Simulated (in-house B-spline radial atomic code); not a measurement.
**Eu: highest level by several methods**

Aim: see how far minus the highest orbital energy of Eu stands from its tabulated ionisation energy, method by method.

Method: scalar-relativistic (X2C), several functionals, spin-polarised; spherical all-electron atom at the radial basis limit. Code: in-house B-spline radial atomic code version 1.

## (1) Starting point

```
element       : europium (Z = 63)
charge        : 0
electrons     : 63
configuration : [Xe] 4f7 6s2
nucleus       : Fermi, rms radius 5.112 fm
```

Outer shells as boxes (Hund's rule):

[Xe] 4f7 6s2
```
[Xe] core
4f [↑ ][↑ ][↑ ][↑ ][↑ ][↑ ][↑ ]
6s [↑↓]
```

Where spins are not typed, each open shell is filled with up spins first.

## (2) AM05, a GGA

Settings of the run:

```ini
Z = 63
electrons = 63.0
configuration = [Xe] 4f7 6s2
hamiltonian = x2c
method = am05
spin_polarised = True
nucleus = fermi
rms_radius = 5.1115
mass_number = 153
atomic_mass = 152.921236789
speed_of_light = 137.035999084
```

## (3) HSE06, a range-separated hybrid

Changes to the settings of step 2:

```diff
@@ -4,3 +4,3 @@
 hamiltonian = x2c
-method = am05
+method = hse06
 spin_polarised = True
```

## (4) r2SCAN, a meta-GGA

Changes to the settings of step 3:

```diff
@@ -4,3 +4,3 @@
 hamiltonian = x2c
-method = hse06
+method = r2scan
 spin_polarised = True
```

## (5) PBE0, a global hybrid

Changes to the settings of step 4:

```diff
@@ -4,3 +4,3 @@
 hamiltonian = x2c
-method = r2scan
+method = pbe0
 spin_polarised = True
```

## (6) Hartree-Fock

Changes to the settings of step 5:

```diff
@@ -4,3 +4,3 @@
 hamiltonian = x2c
-method = pbe0
+method = hf
 spin_polarised = True
```

Q: The tabulated ionisation energy is 5.67038 ± 5e-06 eV (measured; NIST Atomic Spectra Database). What does each method give, and which comes nearest?

**Answer**, as computed:

| method | rung | total energy (hartree) | −ε highest (eV) | −ε less tabulated (eV) |
| --- | --- | --- | --- | --- |
| AM05 | GGA | -10835.9169 | 3.414 (6s down) | -2.257 |
| r2SCAN | meta-GGA | -10843.7242 | 3.460 (6s down) | -2.211 |
| PBE0 | global hybrid | -10843.3636 | 3.965 (6s down) | -1.706 |
| HSE06 | range-separated hybrid | -10843.2199 | 3.643 (6s down) | -2.027 |
| Hartree-Fock | Hartree-Fock | -10839.6788 | 4.799 (6s down) | -0.871 |

What this shows: Tables give 5.67038 ± 5e-06 eV (measured; NIST Atomic Spectra Database) for the ionisation energy. Hartree-Fock misses by -0.871 eV, the least, and AM05 by -2.257 eV (40 %), the most. Mean absolute error by rung (exchange-only levels left out): GGA 2.26 eV, meta-GGA 2.21 eV, global hybrid 1.71 eV, range-separated hybrid 2.03 eV, Hartree-Fock 0.87 eV. Relativistic terms that these runs lack can be as large as the gaps between close methods, so the nearest may be so by luck. Spin-orbit coupling is left out. Every semilocal functional puts the level too high: its potential dies off too fast far from the nucleus, because each electron partly repels itself. A difference of total energies usually does far better than −ε.

**Sources of the measured values.**

NIST Atomic Spectra Database reports: ionisation energy of Eu 5.67038 eV.

Time and hardware: 5 timed runs behind this took 0.21 to 0.93 s of wall time each (median 0.31 s), on one thread (processor not recorded).
